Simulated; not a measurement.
# Nd2C3: a trial structure relaxed, part 2 of 3

Where does this trial cell of Nd2C3 go when cell and atoms are let free?

DFT PBE, scalar-relativistic, plane waves, PAW; 4f electrons in the core of a trivalent norm-conserving potential.

## (4) Coarse relaxation, continued

The end of the coarse run is made exact in the group found at a tolerance of 0.06 Å and reduced to its primitive cell.

input.yaml

```yaml
crystal:
  lattice:
    - [3.4992103603, 0.0, 0.0]
    - [0.0, 3.8051476638, 0.0]
    - [0.0, 0.0, 5.8101068749]
  atoms:
    - { symbol: Nd, position: [0.5, 0.0, 0.9966284823] }
    - { symbol: Nd, position: [0.5, 0.5, 0.5101620963] }
    - { symbol: C, position: [0.0, 0.5, 0.1163096826] }
    - { symbol: C, position: [0.0, 0.5, 0.8828644885] }
    - { symbol: C, position: [0.0, 0.0, 0.6660352602] }
basis:
  ecutwfc: 660
kpoints:
  mp_grid: { grid: [6, 4, 4] }
hamiltonian:
  xc: pbe
  pseudopotentials:
    kind: paw
    paw: { Nd: "pseudopotentials/pbe/nc/lanthanide_3plus/Nd.nc.paw" }
scf:
  occupations: { method: gaussian, width: 0.1 }
  lower_state_search: "off"
output:
  forces: true
  stress: true
  eigenvalues: true
relax:
  adjacent_minimum: "off"
  f_tol: 0.04
  max_steps: 70
  cell: { stress_tol: 0.4 }
```

On the command line:

```console
$ dft run input.yaml --threads 1 --pin off --max-ram 2560MiB --backend cpu --events-out ev --progress --plain --runs-dir out
```

Standard output (excerpt; [...] marks lines left out):

```text
[...]
relax step  10: F+E_penalty+E_count = -2831.03128606 eV  Δ(F+E_penalty+E_count) = -6.465e-5 eV  max|allowed force component| = 1.780e-2 eV/Å  Δτ_max = 0.0000 Å  P = -0.019 GPa  Ω = 78.556 Å³  stress off target by 3.76e-2 GPa  SCF on the basis re-selected at this cell (its energy is not [...]
SCF converged after 4 iterations
Free energy (F): -2831.031286 eV
[...]
E sigma→0 (E₀):  -2831.025895 eV
[...]
    - [-4.29975239044743e-34, 3.9137478044987786, 5.8068390954007896e-18]
    - [6.565322329477772e-35, 8.866503676215685e-18, 5.80400928274047]
  atoms:
    - { symbol: Nd, position: [0.5, -4.019782446073631e-19, 0.9918859564272868] }
    - { symbol: Nd, position: [0.5, 0.5, 0.5126532331412408] }
    - { symbol: C, position: [-6.681911775230489e-51, 0.5, 0.12050751050103423] }
    - { symbol: C, position: [-2.6727647100921956e-51, 0.5, 0.8899770439053372] }
    - { symbol: C, position: [0.0, -7.678437006498681e-19, 0.6569762659251014] }
```

Run time: 2.2 min. Hardware: 1 thread of Arm Neoverse V1, shared host; peak memory 0.36 GiB.

## (5) Full relaxation

The end of the coarse run is made exact in the group found at a tolerance of 0.06 Å and reduced to its primitive cell.

input.yaml

```yaml
crystal:
  lattice:
    - [3.4582522826, 0.0, 0.0]
    - [0.0, 3.9137478045, 0.0]
    - [0.0, 0.0, 5.8040092827]
  atoms:
    - { symbol: Nd, position: [0.5, 0.0, 0.9918859564] }
    - { symbol: Nd, position: [0.5, 0.5, 0.5126532331] }
    - { symbol: C, position: [0.0, 0.5, 0.1205075105] }
    - { symbol: C, position: [0.0, 0.5, 0.8899770439] }
    - { symbol: C, position: [0.0, 0.0, 0.6569762659] }
basis:
  ecutwfc: 660
kpoints:
  mp_grid: { grid: [12, 10, 8] }
hamiltonian:
  xc: pbe
  pseudopotentials:
    kind: paw
    paw: { Nd: "pseudopotentials/pbe/nc/lanthanide_3plus/Nd.nc.paw" }
scf:
  occupations: { method: gaussian, width: 0.1 }
output:
  forces: true
  stress: true
  eigenvalues: true
  write_density: true
  write_potential: true
  elf: true
  volumetric_format: npy
relax:
  adjacent_minimum: "off"
  f_tol: 0.01
  max_steps: 80
  cell: { stress_tol: 0.05 }
```

On the command line:

```console
$ dft run input.yaml --threads 1 --pin off --max-ram 2560MiB --backend cpu --events-out ev --progress --plain --runs-dir out
```

Standard output:

```text
Warning: RAYON_NUM_THREADS=1 ignored (pool sized by the plan → 1); use --threads N
Nd: read from a norm-conserving record beside PAW files; such a site has no one-centre terms, and under a hybrid no exact exchange with its core (scaled_semilocal), whatever hamiltonian.pseudopotentials.frozen_core_exchange says
Engine: dft, aarch64-unknown-linux-gnu
Pseudopotentials: kind: paw
Pseudopotential: Nd, nc, valence charge 11, recommended cutoff 653.07327 eV (normal), <dir>
Pseudopotential: C, paw, valence charge 4, recommended cutoff 420 eV (normal), C.paw
Functional definition: PBE
  parameter kappa = 0.804
  parameter beta = 0.06672455060314922
  exchange = pbe_x(kappa = kappa, mu = beta*pi^2/3)
  correlation = pbe_c(beta = beta)
Crystal: 5 atoms, lattice volume = 78.556 Å³
Basis set: ecut = 660 eV, 3035 PW (Γ), exchange–correlation on 60×72×100 points (8 copies of the dense FFT grid, shifted against one another)
Bands: 22, of which v1, the nominal top of the filled ones, is band 17 counted from 1 (16 counted from 0)
Symmetry: 4 space group operations
Space group: Pmm2 (ITA 25), of the structure as read, at distance tolerance 4.3e-5 Å
k-points: 210 of 960 (time reversal used)
Non-local potential: Nd, projectors of the file, l = 0: 2, l = 1: 2, l = 2: 2, l = 3: 1
Non-local potential: C, projectors of the file, l = 0: 2, l = 1: 2, l = 2: 1
PAW form: soft (Blöchl's): semilocal exchange-correlation on the pseudo side does not see the compensation charge
PAW one-centre angular grid: C, 110 points (default); XC on 64 Gauss nodes
Initial density: superposition of atomic densities (chi_scale 0.1, normalization cell, long waves kept (reshape's long-wave potential 0.03 eV rms))
Initial wavefunctions: pseudopotential atomic-orbital guess
Functional: x = pbe(κ = 0.804, μ = 0.2195149727645171), c = pbe(β = 0.06672455060314922)
SCF iter   1: F=—  HF=-2831.575090 eV  |F-HF|=—  |Δ(HF+E_count)|=         —  Δρ=5.13e-2  dr2=2.72e0  ethr=3.10e-3  ⟨swp⟩=5.0  Hψ=19912  notcnv=0
preconditioner: auto → Kerker (q_TF=auto, 2.373 Å⁻¹)  [metal: Δε(μ)=0.002 eV  Ē_g=13.069 eV  σ=0.100 eV  W_gap=0.01  n_scr=16 (ndim 8)  ℏωp=22.9 eV  f_vac=0.000  D(μ)=1.74/eV (n_scr^D=10)]
SCF iter   2: F=—  HF=-2831.194116 eV  |F-HF|=—  |Δ(HF+E_count)|=   3.81e-1  Δρ=2.59e-2  dr2=5.33e-1  ethr=3.10e-3  ⟨swp⟩=2.6  Hψ=8706  notcnv=0  defer=112
SCF iter   3: F=—  HF=-2831.112403 eV  |F-HF|=—  |Δ(HF+E_count)|=   8.17e-2  Δρ=1.04e-2  dr2=2.05e-1  ethr=1.57e-3  ⟨swp⟩=2.2  Hψ=7236  notcnv=0  defer=133
SCF iter   4: F=—  HF=-2831.086887 eV  |F-HF|=—  |Δ(HF+E_count)|=   2.55e-2  Δρ=3.41e-3  dr2=2.27e-2  ethr=6.03e-4  ⟨swp⟩=1.9  Hψ=5025  notcnv=0  defer=133
SCF iter   5: F=—  HF=-2831.084789 eV  |F-HF|=—  |Δ(HF+E_count)|=   2.10e-3  Δρ=1.46e-3  dr2=4.72e-3  ethr=6.69e-5  ⟨swp⟩=2.8  Hψ=8504  notcnv=0  defer=121
SCF iter   6: F=—  HF=-2831.084519 eV  |F-HF|=—  |Δ(HF+E_count)|=   2.71e-4  Δρ=7.59e-4  dr2=6.03e-4  ethr=1.39e-5  ⟨swp⟩=2.1  Hψ=6188  notcnv=0  defer=121
SCF iter   7: F=—  HF=-2831.084443 eV  |F-HF|=—  |Δ(HF+E_count)|=   7.54e-5  Δρ=2.05e-4  dr2=7.38e-5  ethr=1.77e-6  ⟨swp⟩=2.0  Hψ=6392  notcnv=0  defer=121
SCF iter   8: F=—  HF=-2831.084467 eV  |F-HF|=—  |Δ(HF+E_count)|=   2.41e-5  Δρ=4.26e-5  dr2=2.65e-6  ethr=2.17e-7  ⟨swp⟩=2.3  Hψ=6596  notcnv=0  defer=121
SCF iter   9: F=—  HF=-2831.084467 eV  |F-HF|=—  |Δ(HF+E_count)|=   1.05e-7  Δρ=1.03e-5  dr2=1.19e-7  ethr=7.81e-9  ⟨swp⟩=2.8  Hψ=8129  notcnv=0  defer=121
SCF iter  10: F=-2831.084467 eV  HF=-2831.084467 eV  |F-HF|=2.46e-9  |Δ(HF+E_count)|=   2.48e-8  Δρ=3.13e-6  dr2=9.69e-9  ethr=2.94e-10  ⟨swp⟩=13.5  Hψ=36149  notcnv=0
SCF 1 converged in 10 iterations: F = -2831.084467 eV  dr2 = 9.69e-9
relax step   1: F+E_penalty+E_count = -2831.08446745 eV  Δ(F+E_penalty+E_count) = +0.000e0 eV  max|allowed force component| = 1.273e-1 eV/Å  Δτ_max = 0.0000 Å  P = +0.083 GPa  Ω = 78.556 Å³  (10 SCF iters, dr2 threshold 1.00e-7 eV, accepted)
Crystal: 5 atoms, lattice volume = 79.237 Å³
Basis set: ecut = 660 eV, 3031 PW (Γ), exchange–correlation on 60×72×100 points (8 copies of the dense FFT grid, shifted against one another)
Initial density: handed on by an earlier stage of this run
Initial wavefunctions: those handed on with the density
iter 1 solved again at ethr=7.17e-4 eV; its pass at ethr=3.10e-3 eV (dr2=2.44e-1 eV) is discarded
SCF iter   1: F=—  HF=-2831.098800 eV  |F-HF|=—  |Δ(HF+E_count)|=         —  Δρ=1.06e-2  dr2=2.53e-1  ethr=7.17e-4  ⟨swp⟩=1.0  Hψ=28722  notcnv=0
preconditioner: auto → Kerker (q_TF=auto, 2.369 Å⁻¹)  [metal: Δε(μ)=0.020 eV  Ē_g=12.919 eV  σ=0.100 eV  W_gap=0.11  n_scr=16 (ndim 8)  ℏωp=22.8 eV  f_vac=0.000  D(μ)=1.76/eV (n_scr^D=10)]
SCF iter   2: F=—  HF=-2831.065791 eV  |F-HF|=—  |Δ(HF+E_count)|=   3.30e-2  Δρ=3.28e-3  dr2=2.02e-2  ethr=7.17e-4  ⟨swp⟩=2.0  Hψ=6410  notcnv=0
SCF iter   3: F=—  HF=-2831.062379 eV  |F-HF|=—  |Δ(HF+E_count)|=   3.41e-3  Δρ=1.80e-3  dr2=9.22e-3  ethr=5.95e-5  ⟨swp⟩=1.9  Hψ=5234  notcnv=0
SCF iter   4: F=—  HF=-2831.060107 eV  |F-HF|=—  |Δ(HF+E_count)|=   2.27e-3  Δρ=6.66e-4  dr2=7.19e-4  ethr=2.71e-5  ⟨swp⟩=2.5  Hψ=7036  notcnv=0
SCF iter   5: F=—  HF=-2831.059983 eV  |F-HF|=—  |Δ(HF+E_count)|=   1.23e-4  Δρ=2.86e-4  dr2=7.24e-5  ethr=2.11e-6  ⟨swp⟩=2.0  Hψ=6359  notcnv=0
SCF iter   6: F=—  HF=-2831.060023 eV  |F-HF|=—  |Δ(HF+E_count)|=   3.91e-5  Δρ=7.35e-5  dr2=5.50e-6  ethr=2.13e-7  ⟨swp⟩=2.2  Hψ=7155  notcnv=0
SCF iter   7: F=—  HF=-2831.060023 eV  |F-HF|=—  |Δ(HF+E_count)|=   3.57e-7  Δρ=2.53e-5  dr2=7.81e-7  ethr=1.62e-8  ⟨swp⟩=2.2  Hψ=6880  notcnv=0
SCF iter   8: F=-2831.060023 eV  HF=-2831.060023 eV  |F-HF|=5.04e-9  |Δ(HF+E_count)|=   1.74e-7  Δρ=8.04e-6  dr2=7.98e-8  ethr=1.47e-9  ⟨swp⟩=11.7  Hψ=38974  notcnv=0
SCF 2 converged in 8 iterations: F = -2831.060023 eV  dr2 = 7.98e-8
relax step   2: F+E_penalty+E_count = -2831.06002315 eV  Δ(F+E_penalty+E_count) = +2.444e-2 eV  max|allowed force component| = 7.075e-1 eV/Å  Δτ_max = 0.0699 Å  P = +0.766 GPa  Ω = 79.237 Å³  energy of the carried Pulay correction = -4.099e-5 eV  (8 SCF iters, dr2 threshold 5.00e-7 eV, rejected (line search))
Crystal: 5 atoms, lattice volume = 78.817 Å³
Basis set: ecut = 660 eV, 3039 PW (Γ), exchange–correlation on 60×72×100 points (8 copies of the dense FFT grid, shifted against one another)
iter 1 solved again at ethr=5.10e-4 eV; its pass at ethr=3.10e-3 eV (dr2=1.74e-1 eV) is discarded
SCF iter   1: F=—  HF=-2831.113046 eV  |F-HF|=—  |Δ(HF+E_count)|=         —  Δρ=8.68e-3  dr2=1.77e-1  ethr=5.10e-4  ⟨swp⟩=1.0  Hψ=28045  notcnv=0
preconditioner: auto → Kerker (q_TF=auto, 2.372 Å⁻¹)  [metal: Δε(μ)=0.015 eV  Ē_g=12.898 eV  σ=0.100 eV  W_gap=0.08  n_scr=16 (ndim 8)  ℏωp=22.9 eV  f_vac=0.000  D(μ)=2.49/eV (n_scr^D=16)]
SCF iter   2: F=—  HF=-2831.090801 eV  |F-HF|=—  |Δ(HF+E_count)|=   2.22e-2  Δρ=2.63e-3  dr2=1.36e-2  ethr=5.10e-4  ⟨swp⟩=2.0  Hψ=5827  notcnv=0
SCF iter   3: F=—  HF=-2831.088653 eV  |F-HF|=—  |Δ(HF+E_count)|=   2.15e-3  Δρ=1.42e-3  dr2=6.11e-3  ethr=4.01e-5  ⟨swp⟩=1.6  Hψ=5389  notcnv=0
SCF iter   4: F=—  HF=-2831.087212 eV  |F-HF|=—  |Δ(HF+E_count)|=   1.44e-3  Δρ=5.48e-4  dr2=6.52e-4  ethr=1.80e-5  ⟨swp⟩=2.9  Hψ=7452  notcnv=0
SCF iter   5: F=—  HF=-2831.087073 eV  |F-HF|=—  |Δ(HF+E_count)|=   1.39e-4  Δρ=2.32e-4  dr2=4.75e-5  ethr=1.92e-6  ⟨swp⟩=2.1  Hψ=6075  notcnv=0
SCF iter   6: F=—  HF=-2831.087111 eV  |F-HF|=—  |Δ(HF+E_count)|=   3.74e-5  Δρ=6.21e-5  dr2=3.92e-6  ethr=1.40e-7  ⟨swp⟩=2.1  Hψ=7340  notcnv=0
SCF iter   7: F=—  HF=-2831.087111 eV  |F-HF|=—  |Δ(HF+E_count)|=   3.74e-9  Δρ=2.12e-5  dr2=5.47e-7  ethr=1.15e-8  ⟨swp⟩=2.1  Hψ=6613  notcnv=0
SCF iter   8: F=—  HF=-2831.087111 eV  |F-HF|=—  |Δ(HF+E_count)|=   1.36e-7  Δρ=7.79e-6  dr2=1.05e-7  ethr=1.61e-9  ⟨swp⟩=2.5  Hψ=7452  notcnv=0
SCF iter   9: F=—  HF=-2831.087111 eV  |F-HF|=—  |Δ(HF+E_count)|=   4.10e-9  Δρ=2.05e-6  dr2=5.45e-9  ethr=3.08e-10  ⟨swp⟩=2.3  Hψ=5909  notcnv=0
SCF iter  10: F=—  HF=-2831.087111 eV  |F-HF|=—  |Δ(HF+E_count)|=   1.03e-9  Δρ=4.06e-7  dr2=1.66e-10  ethr=1.60e-11  ⟨swp⟩=2.2  Hψ=6771  notcnv=0
SCF iter  11: F=-2831.087111 eV  HF=-2831.087111 eV  |F-HF|=9.09e-12  |Δ(HF+E_count)|=  5.37e-11  Δρ=1.14e-7  dr2=1.61e-11  ethr=1.00e-12  ⟨swp⟩=7.1  Hψ=25317  notcnv=0
SCF 3 converged in 11 iterations: F = -2831.087111 eV  dr2 = 1.61e-11
relax step   3: F+E_penalty+E_count = -2831.08711059 eV  Δ(F+E_penalty+E_count) = -2.643e-3 eV  max|allowed force component| = 1.066e-1 eV/Å  Δτ_max = 0.0109 Å  P = +0.053 GPa  Ω = 78.817 Å³  energy of the carried Pulay correction = -1.573e-5 eV  (11 SCF iters, accepted)
[... 12 lines left out ...]
relax step   4: F+E_penalty+E_count = -2831.08827122 eV  Δ(F+E_penalty+E_count) = -1.161e-3 eV  max|allowed force component| = 1.406e-1 eV/Å  Δτ_max = 0.0216 Å  P = +0.261 GPa  Ω = 78.810 Å³  energy of the carried Pulay correction = -1.531e-5 eV  (7 SCF iters, dr2 threshold 5.00e-7 eV, accepted)
[... 10 lines left out ...]
relax step   5: F+E_penalty+E_count = -2831.08952574 eV  Δ(F+E_penalty+E_count) = -1.255e-3 eV  max|allowed force component| = 4.392e-2 eV/Å  Δτ_max = 0.0081 Å  P = +0.072 GPa  Ω = 78.956 Å³  energy of the carried Pulay correction = -2.414e-5 eV  (6 SCF iters, dr2 threshold 5.00e-7 eV, accepted)
[... 11 lines left out ...]
relax step   6: F+E_penalty+E_count = -2831.09002364 eV  Δ(F+E_penalty+E_count) = -4.979e-4 eV  max|allowed force component| = 2.966e-2 eV/Å  Δτ_max = 0.0110 Å  P = +0.014 GPa  Ω = 79.095 Å³  energy of the carried Pulay correction = -3.245e-5 eV  (6 SCF iters, dr2 threshold 1.21e-7 eV, accepted)
[... 11 lines left out ...]
relax step   7: F+E_penalty+E_count = -2831.09003671 eV  Δ(F+E_penalty+E_count) = -1.307e-5 eV  max|allowed force component| = 1.578e-2 eV/Å  Δτ_max = 0.0026 Å  P = -0.055 GPa  Ω = 79.202 Å³  energy of the carried Pulay correction = -3.884e-5 eV  (6 SCF iters, dr2 threshold 5.50e-8 eV, accepted)
[... 9 lines left out ...]
relax step   8: F+E_penalty+E_count = -2831.09005429 eV  Δ(F+E_penalty+E_count) = -1.758e-5 eV  max|allowed force component| = 2.085e-3 eV/Å  Δτ_max = 0.0007 Å  P = -0.008 GPa  Ω = 79.149 Å³  energy of the carried Pulay correction = -3.569e-5 eV  (5 SCF iters, dr2 threshold 1.56e-8 eV, accepted)
Initial wavefunctions: pseudopotential atomic-orbital guess (no wavefunctions were taken with the density)
iter 1 solved again at ethr=9.05e-8 eV; its pass at ethr=3.10e-3 eV (dr2=3.08e-5 eV) is discarded
SCF iter   1: F=—  HF=-2831.090051 eV  |F-HF|=—  |Δ(HF+E_count)|=         —  Δρ=8.73e-6  dr2=9.49e-9  ethr=9.05e-8  ⟨swp⟩=4.2  Hψ=35560  notcnv=0
eigensolver tolerance schedule: the retry pair's looser diagonalisation over-reported the residual by 3243.72 of it (diagonalisation noise at 0.10 of the residual, at the tolerance the schedule requests for it); recorded, not acted on — ethr = c·dr2/N_el stays at c = 1.0e-1
preconditioner: auto → Kerker (q_TF=auto, 2.370 Å⁻¹)  [metal: Δε(μ)=0.007 eV  Ē_g=12.890 eV  σ=0.100 eV  W_gap=0.04  n_scr=16 (ndim 8)  ℏωp=22.9 eV  f_vac=0.000  D(μ)=2.03/eV (n_scr^D=14)]
SCF iter   2: F=—  HF=-2831.090088 eV  |F-HF|=—  |Δ(HF+E_count)|=   3.69e-5  Δρ=4.59e-6  dr2=2.71e-9  ethr=2.79e-11  ⟨swp⟩=3.3  Hψ=11238  notcnv=0
SCF iter   3: F=—  HF=-2831.090088 eV  |F-HF|=—  |Δ(HF+E_count)|=   1.31e-8  Δρ=1.52e-6  dr2=9.23e-10  ethr=7.98e-12  ⟨swp⟩=2.0  Hψ=6465  notcnv=0
SCF iter   4: F=—  HF=-2831.090088 eV  |F-HF|=—  |Δ(HF+E_count)|=   1.40e-9  Δρ=3.75e-7  dr2=1.40e-10  ethr=2.71e-12  ⟨swp⟩=2.1  Hψ=6433  notcnv=0
SCF iter   5: F=-2831.090088 eV  HF=-2831.090088 eV  |F-HF|=1.59e-11  |Δ(HF+E_count)|=  3.23e-11  Δρ=1.59e-7  dr2=3.24e-11  ethr=1.00e-12  ⟨swp⟩=7.7  Hψ=25616  notcnv=0
SCF 9 converged in 5 iterations: F = -2831.090088 eV  dr2 = 3.24e-11
relax step   9: F+E_penalty+E_count = -2831.09008765 eV  Δ(F+E_penalty+E_count) = -3.336e-5 eV  max|allowed force component| = 2.095e-3 eV/Å  Δτ_max = 0.0000 Å  P = -0.008 GPa  Ω = 79.149 Å³  stress off target by 9.75e-3 GPa  SCF on the basis re-selected at this cell (its energy is not comparable with the rows above)  (5 SCF iters)
basis re-selected at this cell: Δ(F+E_penalty+E_count) = -3.336e-5 eV, ΔP = -0.000 GPa vs the last step (what re-selecting the basis moved, of the pressure what is left beyond the Pulay correction that the steps carried, after the strain that the cell walked since its last selection, with what the two solves' SCF thresholds leave and, on support functions, any second-order correction that the steps lacked; it is no measure of the basis error at this ecutwfc). This SCF's stress stands 9.75e-3 GPa from its target on what of the cell is left free (relax.cell.stress_tol is 5.00e-2 GPa) and its largest allowed force component is 2.09e-3 eV/Å (relax.f_tol is 1.00e-2 eV/Å): within both
SCF converged after 5 iterations
Free energy (F): -2831.090088 eV
Harris-Foulkes:  -2831.090088 eV  (|F-HF|=1.59e-11)
Internal energy: -2831.079916 eV  (E = F + TS)
E sigma→0 (E₀):  -2831.085002 eV
Entropy (-TS):   -0.010171 eV (-2.034 meV/atom)
Fermi energy:    11.970236 eV
--- Per-component energies (eV) ---
  E_band       = -55.705715
  E_kinetic    = 740.084360
  E_local      = -995.443208  (includes V_loc(G=0)·N_el)
  E_nonlocal   = 187.298855
  E_hartree    = 283.838885
  E_xc         = -652.993721
  E_vxc        = -538.077523  (∫ρ·V_xc dr)
  E_paw        = -295.560262  (= ΣΔE_a)
  E_vpaw       = -17.245949  (= ΣTr[D̂ρ^β])
  E_aug_tail   = 0.000002  (compensation charges beyond the density's cutoff)
  E_ewald      = -2098.304828
  E_smearing   = -0.010171  (= −TS)
  E_closure    = 0.000000  (closes the sum)
  Σ components = -2831.090088   (vs F -2831.090088, Δ=0.00e0)
--- Forces (eV/Å), atoms counted from 1 ---
  atom   1  Nd     0.00000000     0.00000000    -0.00041171
  atom   2  Nd     0.00000000     0.00000000     0.00136237
  atom   3  C      0.00000000    -0.00000000    -0.00209450
  atom   4  C      0.00000000    -0.00000000     0.00142272
  atom   5  C      0.00000000     0.00000000    -0.00027691
  max |Σ_I F_I| component: 1.97e-6 eV/Å
--- Stress (GPa, compression-positive) ---
       -0.009754       0.000000       0.000000
        0.000000      -0.008703       0.000000
        0.000000       0.000000      -0.004962
  P = ⅓ Tr σ = -0.0078 GPa (-0.078 kbar)
--- Band table (eV; the first three rows and the last of 210) ---
  k-point 0: bands = ["-25.5338", "-25.3039", "-7.3743", "-6.7725", "-6.3208", "-6.2292", "-6.1261", "-6.0095", "-2.8811", "2.6577", "6.1409", "8.3900", "8.6166", "9.3053", "10.2746", "10.5072", "11.3364", "11.5105", "13.2952", "14.3242", "14.4299", "15.3829"]
  k-point 1: bands = ["-25.5305", "-25.3074", "-7.3389", "-6.7587", "-6.3366", "-6.2224", "-6.1801", "-6.0165", "-2.8563", "2.6547", "6.1014", "8.4300", "8.6036", "9.2623", "10.3553", "10.4783", "11.3994", "11.5730", "13.3787", "14.2955", "14.4895", "15.3797"]
  k-point 2: bands = ["-25.5221", "-25.3163", "-7.2383", "-6.7204", "-6.3796", "-6.3239", "-6.2038", "-6.0358", "-2.7976", "2.6455", "6.0230", "8.4771", "8.5757", "9.1684", "10.4643", "10.5581", "11.5365", "11.7775", "13.4703", "14.2219", "14.6723", "15.3971"]
  k-point 209: bands = ["-25.3955", "-25.2131", "-7.2241", "-7.1581", "-7.1315", "-7.0344", "-6.2014", "-6.1071", "-2.7376", "2.8892", "5.9557", "7.8458", "8.4266", "8.6940", "9.8887", "9.9478", "10.5687", "13.6706", "13.8023", "13.8679", "16.4734", "17.1358"]
--- Relaxed structure (8 steps of the walk, 7 accepted, 1 SCFs on fresh bases) ---
  F+E_penalty+E_count = -2831.09008765 eV   max|allowed force component| = 2.095e-3 eV/Å   (the final SCF, on the basis selected at the relaxed cell)
  cell:  # Å, volume = 79.1490 Å³
    - [3.433604352184779, 0.0, 0.0]
    - [0.0, 3.9633555486838468, 0.0]
    - [0.0, 0.0, 5.816104114797386]
  atoms:
    - { symbol: Nd, position: [0.5, 0.0, 0.9898296600088193] }
    - { symbol: Nd, position: [0.5, 0.4999999999999999, 0.5157930122725986] }
    - { symbol: C, position: [0.0, 0.4999999999999999, 0.121927671749175] }
    - { symbol: C, position: [0.0, 0.4999999999999999, 0.8931194932382722] }
    - { symbol: C, position: [0.0, 0.0, 0.6513301725311348] }
```

It took 13 min on 1 thread of Arm Neoverse V1, shared host; peak memory 0.79 GiB.

Relaxation path:

```csv
step,energy from step 1 (eV/cell),largest force component (eV/Å),pressure (GPa),volume (Å³)
1,0.0000,0.1273,0.08,78.56
2,0.0244,0.7075,0.77,79.24
3,-0.0026,0.1066,0.05,78.82
4,-0.0038,0.1406,0.26,78.81
5,-0.0051,0.0439,0.07,78.96
6,-0.0056,0.0297,0.01,79.10
7,-0.0056,0.0158,-0.05,79.20
8,-0.0056,0.0021,-0.01,79.15
9,-0.0056,0.0021,-0.01,79.15
```

Step 1 is the start. Step 9 repeats the geometry before it on a plane-wave basis chosen anew for that cell, so its energy need not be comparable with the rows above. Step 2 was tried and not accepted.

|  | before | after | change |
| --- | --- | --- | --- |
| a (Å) | 3.458 | 3.434 | -0.7 % |
| b (Å) | 3.914 | 3.963 | +1.3 % |
| c (Å) | 5.804 | 5.816 | +0.2 % |
| volume (Å³/atom) | 15.71 | 15.83 | +0.8 % |
| shortest distance (Å) | 1.338 | 1.331 | -0.5 % |
| space group (0.01 Å) | Pmm2 | Pmm2 | same |

The run keeps the 4 symmetry operations of the start, so it could not have lowered the symmetry.

Density in a lattice plane of the grid's cell (edges 3.43 and 5.82 Å, at 0.500 of the third edge), which holds Nd and C.

Ten even steps from ' ' (0.08 e/Å³) to '@' (2.30 e/Å³):
```
@@%%++::..          ..::++%%
####++::..          ..::++##
####==::..          ..::==##
++==--..              ..--==
::::..                  ..::
          ....::....        
        ::==**##**==::      
      ..==%%%%%%%%%%==..    
      --##%%==::==%%##--    
      --####--  --####--    
      ::++%%##++##%%++::    
      ..::++%%%%%%++::..    
        ..::------::..      
..                          
--::....              ....::
##++--..              ..--++
####==::..          ..::==##
####++::..          ..::++##
@@%%++::..          ..::++%%
@@%%==::..          ..::==%%
```
Columns run along the first of these edges and rows up along the second, over one cell in 14 and 20 even steps from the bottom left corner. Atoms in the plane (fractional): Nd at (0.50, 0.52), C at (0.00, 0.12), C at (0.00, 0.89).

ELF in the same plane.

Values, 12 rows by 8 columns:
```
0.13 0.55 0.71 0.37 0.14 0.37 0.71 0.55
0.61 0.81 0.81 0.43 0.21 0.43 0.81 0.81
0.85 0.76 0.38 0.16 0.20 0.16 0.38 0.76
0.24 0.11 0.18 0.70 0.86 0.70 0.18 0.11
0.08 0.14 0.71 0.77 0.44 0.77 0.71 0.14
0.07 0.25 0.83 0.51 0.03 0.51 0.83 0.25
0.09 0.11 0.59 0.84 0.75 0.84 0.59 0.11
0.59 0.30 0.12 0.40 0.63 0.40 0.12 0.30
0.90 0.87 0.57 0.18 0.12 0.18 0.57 0.87
0.36 0.71 0.77 0.41 0.17 0.41 0.77 0.71
0.24 0.55 0.63 0.29 0.09 0.29 0.63 0.55
0.87 0.82 0.59 0.21 0.06 0.21 0.59 0.82
```
Columns run along the first of these edges and rows up along the second, over one cell in 8 and 12 even steps from the bottom left corner. Atoms in the plane (fractional): Nd at (0.50, 0.52), C at (0.00, 0.12), C at (0.00, 0.89).

Both are smooth fields of the valence electrons: close to the nuclei they are not physical.

The highest ELF values outside the cores: 0.91 beside C, off the lines to its neighbours, 0.8 Å from C; 0.87 on the C–C line, 0.6 Å from C.

(Part 2 of 3 ends here.)
